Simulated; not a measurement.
# BIr: equation of state with r2SCAN

Crystal: BIr.

```
Ir B
1.0
     3.04211    0.00000    0.00000
    -1.52105    2.63454    0.00000
     0.00000    0.00000    2.70297
Ir B
1 1
Direct
  0.66667 0.33333 0.00000
  0.00000 0.00000 0.50000
```

The cell comes from a database or a generator and needn't be the stable form of this composition.

```yaml
Program: an electronic-structure code
Task: equation of state
Functional: r2SCAN
Potentials_or_basis: all-electron LAPW, scalar-relativistic
Basis_error_allowed: 0.001 eV/atom
k_mesh: 10 × 10 × 10
Occupations: fermi-dirac, width 0.05 eV
Spin: no spin polarisation
```

| Property | Result |
| --- | --- |
| Equilibrium volume | 10.76 Å³/atom |
| Bulk modulus at fixed shape and positions | 329 GPa |
| Pressure derivative of the bulk modulus | 4.5 |

Energy against volume, from the lowest point:
| volume (Å³/atom) | energy (meV/atom) |
| --- | --- |
| 10.182 | 35.22 |
| 10.398 | 13.05 |
| 10.615 | 1.69 |
| 10.832 | 0.00 |
| 11.048 | 6.98 |
| 11.265 | 21.70 |
| 11.481 | 43.36 |


Caveat: the cell was scaled at fixed shape and fractional positions, which overstates the stiffness of a crystal with free parameters, most of all of layers and chains. Spin-orbit coupling is left out, which matters for the levels of Ir.

Time and hardware: a run of the r2SCAN equation of state behind this (2 atoms in its input) needed 3.4 min of wall time on one thread of Intel Xeon Platinum 8259CL (Skylake/Cascade Lake). The host was shared with other jobs. The program was a development build.
